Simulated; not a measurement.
# [MoOS3]2- (MoS₃O (-2)): single points with varied inputs

How do the results and run time of [MoOS3]2- (MoS₃O (-2)) respond when the settings are drawn wide?

The runs use an electronic-structure code, Gaussian basis; the settings change from run to run.

### 1 The molecule

An earlier PBE-D4/def2-SVPD relaxation fixed the geometry. Mo takes a core potential in def2 sets; no spin-orbit term is included.

5 atoms, charge -2, spin multiplicity 1.

Atoms are counted from 1 here; the program's logs count them from 0.

Bond lengths: Mo1–O2 1.734 Å, Mo1–S3 2.246 Å, Mo1–S4 2.246 Å, Mo1–S5 2.246 Å. Angles: O2–Mo1–S3 108.3°, O2–Mo1–S4 108.3°, O2–Mo1–S5 108.3°, S3–Mo1–S4 110.6°, S3–Mo1–S5 110.6°, S4–Mo1–S5 110.6°.

Geometry (Å):

| atom | x (Å) | y (Å) | z (Å) |
| --- | --- | --- | --- |
| Mo1 | 0.0004 | -0.0007 | 0.0757 |
| O2 | 0.0087 | -0.0158 | 1.8096 |
| S3 | 2.1295 | 0.0104 | -0.6386 |
| S4 | -1.0735 | 1.8498 | -0.6070 |
| S5 | -1.0651 | -1.8437 | -0.6397 |

### 2 RPA/x2c-TZVPPall

Options: coordinates scaled by 0.96, finite nuclei.

File in.yaml:

```yaml
crystal:
  periodic: [false, false, false]
  atoms:
    - {symbol: Mo, position_ang: [0.000378, -0.000660, 0.072719]}
    - {symbol: O, position_ang: [0.008373, -0.015158, 1.737197]}
    - {symbol: S, position_ang: [2.044363, 0.009953, -0.613038]}
    - {symbol: S, position_ang: [-1.030601, 1.775824, -0.582723]}
    - {symbol: S, position_ang: [-1.022512, -1.769969, -0.614155]}
basis:
  gaussian: {orbitals: x2c-TZVPPall, nuclear_model: gaussian}
total_charge: -2
hamiltonian: {xc: {name: r2SCAN}}
correlation: {method: rpa}
```

Launch:

```sh
$ dft run in.yaml --threads 4 --pin off --events-out ev --progress --plain --max-ram 3916MiB
```

Standard output:

```text
Functional definition: r2SCAN
  name "r2SCAN"
  cite "Furness, Kaplan, Ning, Perdew & Sun, J. Phys. Chem. Lett. 11, 8208 (2020) doi:10.1021/acs.jpclett.0c02405"
  cite "Furness, Kaplan, Ning, Perdew & Sun, J. Phys. Chem. Lett. 11, 9248 (2020) doi:10.1021/acs.jpclett.0c03077"
  parent r2scan
  parameter k0 = 0.174
  parameter k1 = 0.065
  parameter a1 = 4.9479
  exchange = r2scan_x(k0 = k0, k1 = k1, a1 = a1)
  correlation = r2scan_c
1541 factors; integrals over basis functions are off by at most 1.2e-3 eV
mean field evaluation 1: about -144804.3264 eV, gradient 6.3e1 eV
mean field evaluation 2: about -144804.3222 eV, gradient 6.3e1 eV
mean field evaluation 4: about -144800.9128 eV, gradient 8.5e1 eV
mean field evaluation 8: about -144812.6113 eV, gradient 8.3e-1 eV
mean field evaluation 16: about -144812.6127 eV, gradient 3.6e-3 eV
mean field evaluation 32: about -144790.1395 eV, gradient 3.7e1 eV
mean field -144812.61272979 eV, -5321.7653603054 hartree, gradient 2.7e-6 eV, S^2 0.000000; 2 other end points of the search recorded, 0 dependent functions left out
30 core orbitals not correlated: weight in the atoms' cores, before any rotation towards them, 1.000 or more for the frozen orbitals, at most 0.000 for the correlated occupied ones
reference -144682.76540938 eV, -5316.9935592940 hartree; 20, 20 occupied and 186, 186 virtual orbitals, 1541 factors
Total energy: -144735.31367478 eV, -5318.9246724288 hartree
Relativity: scalar
```

Run time: 22 s. Hardware: 4 threads of Arm Neoverse V1, shared host; peak memory 0.71 GiB.

### 3 revPBE0/cc-pVTZ-DK

Options: a point charge of 1.00 e beside it.

File in.yaml:

```yaml
crystal:
  periodic: [false, false, false]
  atoms:
    - {symbol: Mo, position_ang: [0.000393, -0.000687, 0.075749]}
    - {symbol: O, position_ang: [0.008722, -0.015789, 1.809581]}
    - {symbol: S, position_ang: [2.129545, 0.010367, -0.638581]}
    - {symbol: S, position_ang: [-1.073543, 1.849817, -0.607003]}
    - {symbol: S, position_ang: [-1.065117, -1.843718, -0.639745]}
basis:
  gaussian: {orbitals: cc-pVTZ-DK, point_charges: [{charge: 1.00, position_ang: [6.158, 0.754, -0.595]}]}
total_charge: -2
hamiltonian: {xc: {name: revPBE0}}
scf: {omitted_lower_state_checks: [starts]}
```

The command is unchanged.

Standard output, cut to the lines that bear on the results:

```text
Functional definition: revPBE0
  name "revPBE0"
  cite "Zhang & Yang, Phys. Rev. Lett. 80, 890 (1998) doi:10.1103/PhysRevLett.80.890"
  cite "Adamo & Barone, J. Chem. Phys. 110, 6158 (1999) doi:10.1063/1.478522"
  cite "Perdew, Burke & Ernzerhof, Phys. Rev. Lett. 77, 3865 (1996) doi:10.1103/PhysRevLett.77.3865"
[...]
1739 factors; their error is unknown
[...]
mean field -144808.46056904 eV, -5321.6127712123 hartree, gradient 2.3e-5 eV, S^2 0.000000; 0 other end points of the search recorded, 0 dependent functions left out
reference -144808.46062425 eV, -5321.6127732410 hartree; 50, 50 occupied and 159, 159 virtual orbitals, 1739 factors
Total energy: -144808.46062425 eV, -5321.6127732410 hartree
Relativity: scalar
Checks for a lower state left out: starts
```

It took 6 s on 4 threads of Arm Neoverse V1, shared host; peak memory 0.71 GiB.

### 4 wB97X/def2-SVP

Options: charge -3, multiplicity 2, the search for lower states set to off.

in.yaml, as its differences from that of step 3:

```diff
@@ -9,5 +9,7 @@
 basis:
-  gaussian: {orbitals: cc-pVTZ-DK, point_charges: [{charge: 1.00, position_ang: [6.158, 0.754, -0.595]}]}
-total_charge: -2
-hamiltonian: {xc: {name: revPBE0}}
-scf: {omitted_lower_state_checks: [starts]}
+  gaussian: {orbitals: def2-SVP}
+total_charge: -3
+magnetization: {spin_polarized: true, initial_magnetization: 1}
+hamiltonian: {xc: {name: wB97X}}
+scf: {lower_state_search: off}
+output: {forces: true}
```

Launched as before.

Standard output, cut to the lines that bear on the results:

```text
Functional definition: wB97X
  name "wB97X"
  cite "Chai & Head-Gordon, J. Chem. Phys. 128, 084106 (2008) doi:10.1063/1.2834918"
  cite "Becke, J. Chem. Phys. 107, 8554 (1997) doi:10.1063/1.475007"
[...]
  # The coefficients of nought are those of the uniform gas.
[...]
      + exact_x_lr(omega)
[...]
      + integral(e_c_pw_opposite_spin*poly(b97_u_opposite, 1, cos1, cos2, cos3, cos4))
[...]
929 factors; integrals over basis functions are off by at most 1.2e-3 eV
255 factors; integrals over basis functions are off by at most 6.5e-6 eV
[...]
mean field -36391.84239736 eV, -1337.3755408262 hartree, gradient 9.1e-6 eV, S^2 0.755876; 0 other end points of the search recorded, 0 dependent functions left out
[...]
reference -36391.84235358 eV, -1337.3755392175 hartree; 37, 36 occupied and 62, 63 virtual orbitals, 929 factors
Total energy: -36391.84235358 eV, -1337.3755392175 hartree
Atom 0 at     0.000393    -0.000687     0.075749 Å, force     0.484190     0.805475     1.444093 eV/Å
Atom 1 at     0.008722    -0.015789     1.809581 Å, force    -0.237319    -0.410296     0.223622 eV/Å
Atom 2 at     2.129545     0.010367    -0.638581 Å, force     1.369678    -0.089346    -0.639428 eV/Å
Atom 3 at    -1.073543     1.849817    -0.607003 Å, force    -0.778522     1.144607    -0.616207 eV/Å
Atom 4 at    -1.065117    -1.843718    -0.639745 Å, force    -0.838027    -1.450441    -0.412080 eV/Å
Dipole moment:     0.037179     0.057864     0.325761 e Å
Checks for a lower state left out: stability, starts, cluster_reference, orbital_swaps, neighbouring_geometries, increment
```

Run time: 10 s. Hardware: 4 threads of Arm Neoverse V1, shared host.

Largest force 1.725 eV/Å, ⟨S²⟩ 0.756.

### 5 B97M-V/cc-pVTZ-DK

Set apart from the defaults: coordinates scaled by 1.25.

File in.yaml:

```yaml
crystal:
  periodic: [false, false, false]
  atoms:
    - {symbol: Mo, position_ang: [0.000492, -0.000859, 0.094686]}
    - {symbol: O, position_ang: [0.010902, -0.019737, 2.261976]}
    - {symbol: S, position_ang: [2.661931, 0.012959, -0.798226]}
    - {symbol: S, position_ang: [-1.341929, 2.312271, -0.758754]}
    - {symbol: S, position_ang: [-1.331396, -2.304647, -0.799681]}
basis:
  gaussian: {orbitals: cc-pVTZ-DK}
total_charge: -2
hamiltonian: {xc: {name: B97M-V}}
scf: {omitted_lower_state_checks: [starts]}
output: {forces: true}
```

Same command.

Standard output, cut to the lines that bear on the results:

```text
Functional definition: B97M-V
  name "B97M-V"
  cite "Mardirossian & Head-Gordon, J. Chem. Phys. 142, 074111 (2015) doi:10.1063/1.4907719"
  cite "Becke, J. Chem. Phys. 107, 8554 (1997) doi:10.1063/1.475007"
  cite "Vydrov & Van Voorhis, J. Chem. Phys. 133, 244103 (2010) doi:10.1063/1.3521275"
  # Of w^i u^j: cxij and so on, Table III.
[...]
  gx(w, u) = cx00 + cx01*u + cx02*u^2 + (cx10 + cx11*u)*w
  gss(w, u) = css00 + css02*u^2 + css10*w + (css32*w^3 + css42*w^4)*u^2
  gos(w, u) = cos00 + cos01*u + cos03*u^3 + cos10*w + cos32*w^3*u^2
[...]
      + integral(e_c_pw_mod_opposite_spin*gos(b97_w_opposite, b97_u_opposite)) + vv10(b, c)
[...]
1577 factors; their error is unknown
[...]
mean field -144775.40426143 eV, -5320.3979743139 hartree, gradient 1.2e-5 eV, S^2 0.000000; 0 other end points of the search recorded, 0 dependent functions left out
[...]
reference -144775.40435163 eV, -5320.3979776287 hartree; 50, 50 occupied and 159, 159 virtual orbitals, 1577 factors
Total energy: -144775.40435163 eV, -5320.3979776287 hartree
Relativity: scalar
Atom 0 at     0.000492    -0.000859     0.094686 Å, force     0.017699    -0.031474     3.673908 eV/Å
Atom 1 at     0.010902    -0.019737     2.261976 Å, force    -0.034311     0.061834    -7.129920 eV/Å
Atom 2 at     2.661931     0.012959    -0.798226 Å, force    -3.627193    -0.018357     1.169289 eV/Å
Atom 3 at    -1.341929     2.312271    -0.758754 Å, force     1.829142    -3.151610     1.115359 eV/Å
Atom 4 at    -1.331396    -2.304647    -0.799681 Å, force     1.814663     3.139607     1.171364 eV/Å
Dipole moment:     0.000390    -0.000561     0.064575 e Å
Checks for a lower state left out: starts
```

Run time: 17 s. Hardware: 4 threads of Arm Neoverse V1, shared host.

Largest force 7.130 eV/Å.

### 6 The runs in one table

| level | charge | multiplicity | geometry | functions | energy (eV) | time |
| --- | --- | --- | --- | --- | --- | --- |
| RPA/x2c-TZVPPall | -2 | 1 | scaled | 236 | -144735.314 | 22 s |
| revPBE0/cc-pVTZ-DK | -2 | 1 | relaxed, point charge | 209 | -144808.461 | 6 s |
| wB97X/def2-SVP | -3 | 2 | relaxed | 99 | -36391.842 | 10 s |
| B97M-V/cc-pVTZ-DK | -2 | 1 | scaled | 209 | -144775.404 | 17 s |

### 7 Outcome

| quantity | value |
| --- | --- |
| runs | 4 |
| quickest | revPBE0/cc-pVTZ-DK, 6 s |
| slowest | RPA/x2c-TZVPPall, 22 s |

**Reading.** The runs differ in state or geometry as well as level, so their energies can't be set against each other. RPA/x2c-TZVPPall took 4 times as long as revPBE0/cc-pVTZ-DK. The jobs differ in tasks and options as well as level.

A small anion of this charge may not be bound in the gas phase; the finite basis can hold electrons that would leave.
